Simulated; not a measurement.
Write the native input for the program that does the following.

- Task: relaxation of cell and atoms
- Functional: r2SCAN
- Potentials or basis: built-in PAW
- Cutoff: 500 eV (not typed: the program's choice for these potentials)
- k mesh: 6 × 6 × 3
- Occupations: fermi-dirac, width 0.05 eV
- Spin: no spin polarisation
- Target pressure: 2 GPa
- Target pressure (GPa): 2

CSe2:

```
CELL_PARAMETERS angstrom
3.56977 -2.99478 0.00000
3.56977 2.99478 0.00000
0.00000 0.00000 9.46265
ATOMIC_POSITIONS crystal
Se 0.21242 0.78758 0.87938
Se 0.78758 0.21242 0.12061
Se 0.28758 0.71242 0.37938
Se 0.71242 0.28758 0.62062
C 0.00000 0.00000 0.00000
C 0.50000 0.50000 0.50000
```

The cell comes from a database or a generator and needn't be the stable form of this composition.

These files were run (other wordings do the same):

input.yaml

```yaml
crystal:
  lattice:
    - [3.569767, -2.99478, 0.0]
    - [3.569767, 2.99478, 0.0]
    - [0.0, 0.0, 9.462652]
  atoms:
    - { symbol: Se, position: [0.212422, 0.787578, 0.879385] }
    - { symbol: Se, position: [0.787578, 0.212422, 0.120615] }
    - { symbol: Se, position: [0.287578, 0.712422, 0.379385] }
    - { symbol: Se, position: [0.712422, 0.287578, 0.620615] }
    - { symbol: C, position: [0.0, 0.0, 0.0] }
    - { symbol: C, position: [0.5, 0.5, 0.5] }
hamiltonian:
  xc: r2scan
  pseudopotentials: { kind: paw }
kpoints:
  mp_grid: { grid: [6, 6, 3] }
scf:
  occupations: { method: fermi_dirac, width: 0.05 }
output:
  forces: true
  stress: true
  eigenvalues: true
relax:
  f_tol: 0.01
  max_steps: 40
  cell: { stress_tol: 0.05, p_target: 2.0 }
```

Potentials or basis: built-in PAW.

Run with:

```console
$ dft run input.yaml --threads 2 --pin off --max-ram 5632MiB --backend cpu --events-out ev --progress --plain --runs-dir out
```

It gave:

```json
{
 "Relaxed volume": "25.44 Å³/atom",
 "Relaxed cell": "a = 4.201 Å, b = 4.201 Å, c = 8.698 Å, α = 90.00°, β = 90.00°, γ = 83.75°",
 "Space group after relaxing (to 0.05 Å)": "Cmce (No. 64)",
 "Energy change on relaxing (the enthalpy is what falls)": "+23.4 meV/atom",
 "Ionic steps": "7",
 "Pressure after relaxing": "2.0 GPa",
 "Band gap on the k mesh": "1.68 eV, indirect (least direct gap 1.96 eV)"
}
```

Caveat: the volume moved by over 15 %; odd divisions of the mesh miss points on the zone boundary, where band edges often lie, so the gap on the mesh can be too wide; the plane-wave basis is chosen anew once the cell has moved, so the energies of steps on either side of that aren't comparable; the PAW data sets come from PBE, with cores solved anew for the run's functional, which leaves a small shift of forces and pressure.

Wall time 2.1 min on 2 threads of Arm Neoverse V1 (shared host), peak memory 0.95 GiB.
